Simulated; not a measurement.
# CdS₂: a line through a two-coordinate scan

Aim: follow the energy of CdS2 (Pa-3, No. 205; 12 atoms in the cell) along one coordinate, normal strain along z, with the other held at engineering shear strain xz = −30 %.

Method: DFT LDA, scalar-relativistic, plane waves, PAW.

### Step 1. The starting structure

It takes space group Pa-3 (No. 205, cubic). The conventional cell has a = 6.211 Å, b = 6.211 Å, c = 6.211 Å, α = 90.00°, β = 90.00°, γ = 90.00°. Cd (site symmetry -3) is surrounded by 6 S at 2.65 Å. S (site symmetry 3) is surrounded by 1 S at 2.07 Å and 3 Cd at 2.65 Å.

Coordinates:

```cif
data_structure
_symmetry_space_group_name_H-M 'Pa-3'
_symmetry_Int_Tables_number 205
_cell_length_a 6.2105
_cell_length_b 6.2105
_cell_length_c 6.2105
_cell_angle_alpha 90.000
_cell_angle_beta 90.000
_cell_angle_gamma 90.000
_cell_volume 239.55
loop_
_atom_site_label
_atom_site_type_symbol
_atom_site_symmetry_multiplicity
_atom_site_Wyckoff_symbol
_atom_site_fract_x
_atom_site_fract_y
_atom_site_fract_z
_atom_site_occupancy
Cd1 Cd 4 a 0.50000 0.50000 0.00000 1
S1 S 8 c 0.09636 0.90364 0.40364 1
```

It goes back to an entry of the Materials Project, which need not be the stable form.

This cell was relaxed beforehand with the same method: volume 19.96 Å³/atom, gap on the mesh 1.06 eV.

### Step 2. What is varied

The energy is mapped over two homogeneous strains (x along [1 0 0], y along [0 1 0], z along [0 0 1] of the conventional cell).

- engineering shear strain xz: 7 values from −30 to 30 %
- normal strain along z: 7 values from −15 to 15 %

Nothing else is relaxed (fractional coordinates fixed). Energies count from the relaxed crystal. Points are written as (first, second).

### Step 3. The run at (−30 %, −15 %)

input.yaml reads:

```yaml
crystal:
  lattice:
    - [6.2105401401, 0.0, -0.931581021]
    - [0.0, 6.2105401401, 0.0]
    - [-0.931581021, 0.0, 5.2789591191]
  atoms:
    - { symbol: Cd, position: [0.5, 0.5, 0.0] }
    - { symbol: Cd, position: [0.5, 0.0, 0.5] }
    - { symbol: Cd, position: [0.0, 0.5, 0.5] }
    - { symbol: Cd, position: [0.0, 0.0, 0.0] }
    - { symbol: S, position: [0.0963586531, 0.9036413469, 0.4036413469] }
    - { symbol: S, position: [0.9036413469, 0.4036413469, 0.0963586531] }
    - { symbol: S, position: [0.4036413469, 0.0963586531, 0.9036413469] }
    - { symbol: S, position: [0.5963586531, 0.5963586531, 0.5963586531] }
    - { symbol: S, position: [0.9036413469, 0.0963586531, 0.5963586531] }
    - { symbol: S, position: [0.0963586531, 0.5963586531, 0.9036413469] }
    - { symbol: S, position: [0.5963586531, 0.9036413469, 0.0963586531] }
    - { symbol: S, position: [0.4036413469, 0.4036413469, 0.4036413469] }
basis:
  ecutwfc: 420
kpoints:
  mp_grid: { grid: [6, 6, 6] }
hamiltonian:
  xc: lda
scf:
  occupations: { method: gaussian, width: 0.05 }
output:
  forces: true
  stress: true
  eigenvalues: true
```

Launch:

```
$ dft run input.yaml --threads 4 --pin off --max-ram 8192MiB --backend cpu --events-out ev --progress --plain --runs-dir out
```

Log, shortened:

```text
Warning: RAYON_NUM_THREADS=4 ignored (pool sized by the plan → 4); use --threads N
[...]
Pseudopotentials: kind: paw
Pseudopotential: Cd, paw, valence charge 20, recommended cutoff 420 eV (normal), Cd.paw
Pseudopotential: S, paw, valence charge 6, recommended cutoff 420 eV (normal), S.paw
Functional definition: SPW92
[...]
Crystal: 12 atoms, lattice volume = 198.224 Å³
Basis set: ecut = 420 eV, 3893 PW (Γ)
Bands: 77, of which v1, the nominal top of the filled ones, is band 64 counted from 1 (63 counted from 0)
Symmetry: 4 space group operations
Space group: P21/c (ITA 14), of the structure as read, at distance tolerance 5.8e-5 Å
k-points: 80 of 216
[...]
SCF iter   1: F=—  HF=-39423.456136 eV  |F-HF|=—  |Δ(HF+E_count)|=         —  Δρ=9.29e-3  dr2=1.44e-1  ethr=1.77e-3  ⟨swp⟩=6.1  Hψ=25100  notcnv=0  defer=111
[...]
SCF iter   8: F=-39423.408211 eV  HF=-39423.408211 eV  |F-HF|=2.72e-8  |Δ(HF+E_count)|=   5.09e-8  Δρ=4.36e-6  dr2=3.54e-8  ethr=7.81e-11  ⟨swp⟩=9.8  Hψ=27177  notcnv=0
[...]
SCF converged after 8 iterations
Free energy (F): -39423.408211 eV
[...]
E sigma→0 (E₀):  -39423.405233 eV
Entropy (-TS):   -0.005956 eV (-0.496 meV/atom)
Fermi energy:    12.666304 eV
[...]
--- Forces (eV/Å), atoms counted from 1 ---
  atom   1  Cd     0.00000000     0.00000000    -0.00000000
  atom   2  Cd     0.00000000     0.00000000     0.00000000
  atom   3  Cd     0.00000000     0.00000000     0.00000000
  atom   4  Cd     0.00000000    -0.00000000     0.00000000
  atom   5  S      0.12384372    -1.19919940     3.78661698
  atom   6  S     -0.12384372    -1.19919940    -3.78661698
  atom   7  S     -4.24470195     5.14670689    -3.24104568
  atom   8  S      4.24470195     5.14670689     3.24104568
[...]
--- Stress (GPa, compression-positive) ---
       25.709989       0.000000      15.559112
        0.000000      23.502360       0.000000
       15.559112       0.000000      48.631220
  P = ⅓ Tr σ = 32.6145 GPa (326.145 kbar)
--- Band table (eV; the first three rows and the last of 80) ---
[...]
```

Wall time 16 s (4 threads of Arm Neoverse V2, shared host); peak memory 1.1 GiB.

On the map this point reads 732 meV/atom.

### Step 4. The run at (−30 %, −10 %)

input.yaml, as its differences from that of step 3:

```diff
@@ -4,3 +4,3 @@
     - [0.0, 6.2105401401, 0.0]
-    - [-0.931581021, 0.0, 5.2789591191]
+    - [-0.931581021, 0.0, 5.5894861261]
   atoms:
```

Launch:

```
$ dft run input.yaml --threads 4 --pin off --max-ram 8192MiB --backend cpu --events-out ev --progress --plain --runs-dir out
```

Log, shortened:

```text
[...]
SCF converged after 8 iterations
Free energy (F): -39426.343899 eV
[...]
E sigma→0 (E₀):  -39426.341366 eV
Entropy (-TS):   -0.005065 eV (-0.422 meV/atom)
Fermi energy:    11.599257 eV
[...]
--- Forces (eV/Å), atoms counted from 1 ---
  atom   1  Cd    -0.00000000     0.00000000    -0.00000000
  atom   2  Cd     0.00000000     0.00000000    -0.00000000
  atom   3  Cd     0.00000000     0.00000000     0.00000000
  atom   4  Cd    -0.00000000     0.00000000     0.00000000
  atom   5  S     -0.25443691    -0.58413513     2.28248456
  atom   6  S      0.25443691    -0.58413513    -2.28248456
  atom   7  S     -3.61826062     4.14347606    -3.05938172
  atom   8  S      3.61826062     4.14347606     3.05938172
[...]
--- Stress (GPa, compression-positive) ---
       17.942398       0.000000      14.737013
        0.000000      15.134961       0.000000
       14.737013       0.000000      26.976136
  P = ⅓ Tr σ = 20.0178 GPa (200.178 kbar)
--- Band table (eV; the first three rows and the last of 80) ---
[...]
```

Wall time 17 s (4 threads of Arm Neoverse V2, shared host); peak memory 1.2 GiB.

On the map this point reads 487 meV/atom.

### Step 5. Point (−30 %, −5 %)

input.yaml, as its differences from that of step 4:

```diff
@@ -4,3 +4,3 @@
     - [0.0, 6.2105401401, 0.0]
-    - [-0.931581021, 0.0, 5.5894861261]
+    - [-0.931581021, 0.0, 5.9000131331]
   atoms:
```

Launch:

```
$ dft run input.yaml --threads 4 --pin off --max-ram 8192MiB --backend cpu --events-out ev --progress --plain --runs-dir out
```

Log, shortened:

```text
Warning: RAYON_NUM_THREADS=4 ignored (pool sized by the plan → 4); use --threads N
[...]
Pseudopotentials: kind: paw
Pseudopotential: Cd, paw, valence charge 20, recommended cutoff 420 eV (normal), Cd.paw
Pseudopotential: S, paw, valence charge 6, recommended cutoff 420 eV (normal), S.paw
Functional definition: SPW92
[...]
Crystal: 12 atoms, lattice volume = 222.179 Å³
Basis set: ecut = 420 eV, 4369 PW (Γ)
Bands: 77, of which v1, the nominal top of the filled ones, is band 64 counted from 1 (63 counted from 0)
Symmetry: 4 space group operations
Space group: P21/c (ITA 14), of the structure as read, at distance tolerance 6.1e-5 Å
k-points: 80 of 216
[...]
SCF iter   1: F=—  HF=-39428.012117 eV  |F-HF|=—  |Δ(HF+E_count)|=         —  Δρ=8.40e-3  dr2=1.28e-1  ethr=1.77e-3  ⟨swp⟩=6.1  Hψ=25040  notcnv=0  defer=158
[...]
SCF iter   8: F=-39427.968703 eV  HF=-39427.968703 eV  |F-HF|=7.97e-9  |Δ(HF+E_count)|=   9.14e-8  Δρ=2.91e-6  dr2=2.70e-8  ethr=7.81e-11  ⟨swp⟩=9.7  Hψ=28390  notcnv=0
[...]
SCF converged after 8 iterations
Free energy (F): -39427.968703 eV
[...]
E sigma→0 (E₀):  -39427.965681 eV
Entropy (-TS):   -0.006044 eV (-0.504 meV/atom)
Fermi energy:    10.616926 eV
[...]
--- Forces (eV/Å), atoms counted from 1 ---
  atom   1  Cd     0.00000000    -0.00000000    -0.00000000
  atom   2  Cd     0.00000000    -0.00000000     0.00000000
  atom   3  Cd     0.00000000     0.00000000     0.00000000
  atom   4  Cd     0.00000000    -0.00000000     0.00000000
  atom   5  S     -0.54493396    -0.24037038     1.46679656
  atom   6  S      0.54493396    -0.24037038    -1.46679656
  atom   7  S     -3.07872004     3.25469214    -2.71113185
  atom   8  S      3.07872004     3.25469214     2.71113185
[...]
--- Stress (GPa, compression-positive) ---
       11.689804      -0.000000      13.561847
       -0.000000       8.879075      -0.000000
       13.561847      -0.000000      13.310536
  P = ⅓ Tr σ = 11.2931 GPa (112.931 kbar)
--- Band table (eV; the first three rows and the last of 80) ---
[...]
```

Run time: 20 s. Hardware: 4 threads of Arm Neoverse V2, shared host; peak memory 1.2 GiB.

That is 352 meV/atom from the zero.

### Step 6. Point (−30 %, 0 %)

input.yaml, as its differences from that of step 5:

```diff
@@ -4,3 +4,3 @@
     - [0.0, 6.2105401401, 0.0]
-    - [-0.931581021, 0.0, 5.9000131331]
+    - [-0.931581021, 0.0, 6.2105401401]
   atoms:
```

Launch:

```
$ dft run input.yaml --threads 4 --pin off --max-ram 8192MiB --backend cpu --events-out ev --progress --plain --runs-dir out
```

Log, shortened:

```text
[...]
SCF converged after 8 iterations
Free energy (F): -39428.761314 eV
[...]
E sigma→0 (E₀):  -39428.758498 eV
Entropy (-TS):   -0.005632 eV (-0.469 meV/atom)
Fermi energy:    9.703352 eV
[...]
--- Forces (eV/Å), atoms counted from 1 ---
  atom   1  Cd    -0.00000000     0.00000000     0.00000000
  atom   2  Cd    -0.00000000     0.00000000     0.00000000
  atom   3  Cd     0.00000000     0.00000000     0.00000000
  atom   4  Cd     0.00000000    -0.00000000     0.00000000
  atom   5  S     -0.78100090    -0.05187376     1.07915502
  atom   6  S      0.78100090    -0.05187376    -1.07915502
  atom   7  S     -2.59167659     2.47399310    -2.26436612
  atom   8  S      2.59167659     2.47399310     2.26436612
[...]
--- Stress (GPa, compression-positive) ---
        6.827040       0.000000      12.334573
        0.000000       4.067700       0.000000
       12.334573       0.000000       4.644233
  P = ⅓ Tr σ = 5.1797 GPa (51.797 kbar)
--- Band table (eV; the first three rows and the last of 80) ---
[...]
```

Run time: 21 s. Hardware: 4 threads of Arm Neoverse V2, shared host; peak memory 1.3 GiB.

On the map this point reads 286 meV/atom.

### Step 7. Variant: occupations.method methfessel_paxton, occupations.width 0.1, ecutwfc left out

input.yaml, as its differences from that of step 6:

```diff
@@ -18,4 +18,2 @@
     - { symbol: S, position: [0.4036413469, 0.4036413469, 0.4036413469] }
-basis:
-  ecutwfc: 420
 kpoints:
@@ -25,6 +23,6 @@
 scf:
-  occupations: { method: gaussian, width: 0.05 }
+  occupations: { method: methfessel_paxton, width: 0.1 }
 output:
   forces: true
+  eigenvalues: true
   stress: true
-  eigenvalues: true
```

Launch:

```
$ dft run input.yaml --threads 4 --pin off --max-ram 8192MiB --backend cpu --events-out ev --progress --plain --runs-dir out
```

Log:

```text
Warning: RAYON_NUM_THREADS=4 ignored (pool sized by the plan → 4); use --threads N
Engine: dft, aarch64-unknown-linux-gnu
Pseudopotentials: kind: paw
Pseudopotential: Cd, paw, valence charge 20, recommended cutoff 420 eV (normal), Cd.paw
Pseudopotential: S, paw, valence charge 6, recommended cutoff 420 eV (normal), S.paw
Functional definition: SPW92
  exchange = slater_x
  correlation = pw_c
Crystal: 12 atoms, lattice volume = 234.156 Å³
Basis set: ecut = 420 eV, 4585 PW (Γ)
Bands: 77, of which v1, the nominal top of the filled ones, is band 64 counted from 1 (63 counted from 0)
Symmetry: 4 space group operations
Space group: P21/c (ITA 14), of the structure as read, at distance tolerance 6.2e-5 Å
k-points: 80 of 216
Non-local potential: Cd, projectors of the file, l = 0: 3, l = 1: 2, l = 2: 2, l = 3: 1
Non-local potential: S, projectors of the file, l = 0: 2, l = 1: 2, l = 2: 2
PAW form: soft (Blöchl's): semilocal exchange-correlation on the pseudo side does not see the compensation charge
PAW frozen core: Cd, regenerated for the run's functional, and the local potential with it (the file was generated under x = pbe(κ = 0.804, μ = 0.2195149727645171), c = pbe(β = 0.06672455060314922))
PAW frozen core: S, regenerated for the run's functional, and the local potential with it (the file was generated under x = pbe(κ = 0.804, μ = 0.2195149727645171), c = pbe(β = 0.06672455060314922))
PAW one-centre angular grid: Cd, 590 points (default); XC on 64 Gauss nodes
PAW one-centre angular grid: S, 110 points (default); XC on 64 Gauss nodes
Initial density: superposition of atomic densities (neutral atoms: chi_scale 0, normalization atom), corrected by the library's trained network
Initial wavefunctions: pseudopotential atomic-orbital guess
Functional: x = slater, c = lda
SCF iter   1: F=—  HF=-39428.806249 eV  |F-HF|=—  |Δ(HF+E_count)|=         —  Δρ=8.37e-3  dr2=1.42e-1  ethr=1.77e-3  ⟨swp⟩=6.6  Hψ=25523  notcnv=0  defer=109
preconditioner: auto → Kerker (q_TF=auto, 2.467 Å⁻¹)  [metal: Δε(μ)=0.005 eV  Ē_g=10.682 eV  σ=0.100 eV  W_gap=0.04  n_scr=64 (ndim 8)  ℏωp=23.8 eV  f_vac=0.003  D(μ)=4.31/eV (n_scr^D=22)]
SCF iter   2: F=—  HF=-39428.773879 eV  |F-HF|=—  |Δ(HF+E_count)|=   3.24e-2  S|Δr|=    0.00e0  Δρ=4.32e-3  dr2=4.86e-2  ethr=1.11e-4  ⟨swp⟩=2.0  Hψ=9436  notcnv=0  defer=145
SCF iter   3: F=—  HF=-39428.759735 eV  |F-HF|=—  |Δ(HF+E_count)|=   1.41e-2  S|Δr|=    0.00e0  Δρ=1.13e-3  dr2=3.92e-3  ethr=3.79e-5  ⟨swp⟩=2.0  Hψ=7221  notcnv=0  defer=145
SCF iter   4: F=—  HF=-39428.758696 eV  |F-HF|=—  |Δ(HF+E_count)|=   1.04e-3  S|Δr|=    0.00e0  Δρ=3.24e-4  dr2=4.47e-4  ethr=3.06e-6  ⟨swp⟩=2.9  Hψ=10551  notcnv=0  defer=145
SCF iter   5: F=—  HF=-39428.758626 eV  |F-HF|=—  |Δ(HF+E_count)|=   6.96e-5  S|Δr|=    0.00e0  Δρ=8.08e-5  dr2=3.72e-5  ethr=3.49e-7  ⟨swp⟩=2.1  Hψ=7647  notcnv=0  defer=145
SCF iter   6: F=—  HF=-39428.758537 eV  |F-HF|=—  |Δ(HF+E_count)|=   8.88e-5  S|Δr|=    0.00e0  Δρ=2.77e-5  dr2=4.09e-6  ethr=2.91e-8  ⟨swp⟩=2.6  Hψ=8862  notcnv=0  defer=145
SCF iter   7: F=—  HF=-39428.758537 eV  |F-HF|=—  |Δ(HF+E_count)|=   7.02e-7  S|Δr|=    0.00e0  Δρ=1.07e-5  dr2=2.46e-7  ethr=3.20e-9  ⟨swp⟩=2.6  Hψ=9377  notcnv=0  defer=145
SCF iter   8: F=-39428.758536 eV  HF=-39428.758537 eV  |F-HF|=5.35e-8  |Δ(HF+E_count)|=   2.51e-8  S|Δr|=    0.00e0  Δρ=5.10e-6  dr2=6.85e-8  ethr=7.81e-11  ⟨swp⟩=10.2  Hψ=26277  notcnv=0
SCF 1 converged in 8 iterations: F = -39428.758536 eV  dr2 = 6.85e-8
SCF converged after 8 iterations
Stability not checked: this state was not tested for a lower state beside it, because cold or Methfessel-Paxton smearing, or corrected tetrahedra, fill the levels in a way that the test cannot read (fill_not_monotonic; see scf.lower_state_search)
Free energy (F): -39428.758536 eV
Harris-Foulkes:  -39428.758537 eV  (|F-HF|=5.35e-8)
Internal energy: -39428.758730 eV  (E = F + TS)
E sigma→0 (E₀):  -39428.758585 eV
Entropy (-TS):   0.000194 eV (0.016 meV/atom)
Fermi energy:    9.707507 eV
--- Per-component energies (eV) ---
  E_band       = -1815.804956
  E_kinetic    = 2890.591889
  E_local      = -15722.999343  (includes V_loc(G=0)·N_el)
  E_nonlocal   = 404.022631
  E_hartree    = 7208.072683
  E_xc         = -1475.886895
  E_vxc        = -1592.257750  (∫ρ·V_xc dr)
  E_paw        = -20341.329929  (= ΣΔE_a)
  E_vpaw       = -2211.305992  (= ΣTr[D̂ρ^β])
  E_aug_tail   = 0.000057  (compensation charges beyond the density's cutoff)
  E_ewald      = -12395.521678
  E_core_change = 4.291856  (= ΣΔE_core)
  E_smearing   = 0.000194  (= −TS)
  E_closure    = -0.000000  (closes the sum)
  Σ components = -39428.758536   (vs F -39428.758536, Δ=0.00e0)
--- Forces (eV/Å), atoms counted from 1 ---
  atom   1  Cd     0.00000000     0.00000000     0.00000000
  atom   2  Cd     0.00000000    -0.00000000     0.00000000
  atom   3  Cd     0.00000000     0.00000000     0.00000000
  atom   4  Cd     0.00000000    -0.00000000    -0.00000000
  atom   5  S     -0.78576485    -0.04901731     1.08396983
  atom   6  S      0.78576485    -0.04901731    -1.08396983
  atom   7  S     -2.59433956     2.47510313    -2.26661525
  atom   8  S      2.59433956     2.47510313     2.26661525
  atom   9  S      0.78576485     0.04901731    -1.08396983
  atom  10  S     -0.78576485     0.04901731     1.08396983
  atom  11  S      2.59433956    -2.47510313     2.26661525
  atom  12  S     -2.59433956    -2.47510313    -2.26661525
  max |Σ_I F_I| component: 8.88e-16 eV/Å
--- Stress (GPa, compression-positive) ---
        6.821197       0.000000      12.351625
        0.000000       4.063234       0.000000
       12.351625       0.000000       4.646683
  P = ⅓ Tr σ = 5.1770 GPa (51.770 kbar)
--- Band table (eV; the first three rows and the last of 80) ---
  k-point 0: bands = ["-92.7613", "-92.7613", "-92.6264", "-92.6264", "-53.9484", "-53.9484", "-53.9058", "-53.9057", "-53.8856", "-53.8855", "-53.8342", "-53.8342", "-53.7563", "-53.7562", "-53.7428", "-53.7428", "-6.9401", "-6.6317", "-5.3380", "-4.9852", "-2.5568", "-2.5305", "-1.2905", "-0.8922", "0.4618", "0.5017", "0.5628", "0.6272", "0.7538", "0.8411", "0.8557", "0.9370", "1.0175", "1.0272", "1.0722", "1.1048", "1.1586", "1.1701", "1.2036", "1.2092", "1.2353", "1.2625", "1.3051", "1.3699", "3.4708", "3.6424", "3.8772", "3.9821", "4.3663", "4.3755", "4.5425", "4.5891", "5.1525", "5.1580", "5.5004", "5.5662", "6.0051", "6.0751", "6.7287", "8.8124", "9.0498", "9.4004", "9.8556", "10.0687", "10.1363", "10.1995", "11.2359", "12.3950", "13.2867", "13.3280", "13.8712", "14.1022", "14.4013", "14.7662", "15.1438", "15.3277", "15.4163"]
  k-point 1: bands = ["-92.7613", "-92.7613", "-92.6264", "-92.6264", "-53.9484", "-53.9484", "-53.9058", "-53.9057", "-53.8856", "-53.8855", "-53.8342", "-53.8342", "-53.7563", "-53.7562", "-53.7428", "-53.7428", "-6.9107", "-6.6421", "-5.3094", "-4.9976", "-2.6467", "-2.5987", "-1.2722", "-0.9368", "0.5137", "0.5783", "0.6046", "0.6780", "0.7770", "0.8543", "0.8880", "0.9433", "1.0204", "1.0369", "1.0612", "1.0815", "1.1575", "1.1658", "1.1926", "1.1981", "1.2233", "1.2532", "1.3026", "1.3453", "3.2627", "3.4301", "3.6889", "4.1415", "4.2379", "4.5051", "4.7161", "4.9413", "4.9682", "5.0568", "5.5174", "5.7841", "6.0515", "6.5556", "6.7801", "8.6947", "9.0868", "9.3253", "9.5209", "9.8588", "9.9702", "10.1965", "11.5785", "12.2828", "13.1233", "13.2868", "13.7485", "13.8679", "14.4493", "14.7927", "14.8816", "15.0997", "15.3253"]
  k-point 2: bands = ["-92.7613", "-92.7613", "-92.6264", "-92.6264", "-53.9484", "-53.9484", "-53.9058", "-53.9058", "-53.8856", "-53.8856", "-53.8342", "-53.8342", "-53.7563", "-53.7563", "-53.7428", "-53.7428", "-6.8356", "-6.6788", "-5.2312", "-5.0434", "-2.7974", "-2.7433", "-1.2197", "-1.0361", "0.5911", "0.6418", "0.7374", "0.7711", "0.8683", "0.8856", "0.9523", "0.9674", "1.0136", "1.0266", "1.0484", "1.0885", "1.1501", "1.1523", "1.1572", "1.1653", "1.2217", "1.2367", "1.2793", "1.2915", "3.0161", "3.0834", "3.6538", "4.0083", "4.2891", "4.4175", "4.7281", "4.8453", "5.3365", "5.4362", "5.6752", "6.0555", "6.3467", "7.0794", "7.2630", "8.2506", "8.6715", "8.8077", "9.4991", "9.6395", "9.9595", "10.0442", "11.8959", "12.0389", "12.7698", "12.9477", "13.5328", "13.6448", "14.3400", "14.6931", "14.9832", "14.9879", "15.1586"]
  k-point 79: bands = ["-92.7613", "-92.7613", "-92.6264", "-92.6264", "-53.9484", "-53.9484", "-53.9058", "-53.9058", "-53.8856", "-53.8856", "-53.8342", "-53.8342", "-53.7563", "-53.7563", "-53.7428", "-53.7428", "-6.6862", "-6.6862", "-4.9307", "-4.9307", "-3.2250", "-3.2250", "-1.6512", "-1.6512", "0.5521", "0.5521", "0.6042", "0.6042", "0.8043", "0.8043", "0.9259", "0.9259", "1.0040", "1.0040", "1.1129", "1.1129", "1.1558", "1.1558", "1.1817", "1.1817", "1.4420", "1.4420", "1.6226", "1.6226", "3.8708", "3.8708", "4.2414", "4.2414", "4.2462", "4.2462", "4.5398", "4.5398", "6.4387", "6.4387", "6.4650", "6.4650", "6.8027", "6.8027", "7.4152", "7.4152", "8.0410", "8.0410", "8.5841", "8.5841", "10.4574", "10.4574", "11.3532", "11.3532", "12.2340", "12.2340", "12.6013", "12.6013", "13.8651", "13.8651", "14.1988", "14.1988", "15.2645"]
```

Wall time 19 s (4 threads of Arm Neoverse V2, shared host); peak memory 1.3 GiB.

```
    run     ending       energy change  pressure (GPa)  gap (eV)  force (eV/Å)  cycles  time
 step 6  converged                   0             5.2      0.00          4.24       8  21 s
variant  converged  0.0 meV/atom (σ→0)             5.2      0.00          4.24       8  19 s
```

Changing the smearing hardly moves the energy: 0.0 meV/atom.

(Part 1 of 2 ends here.)
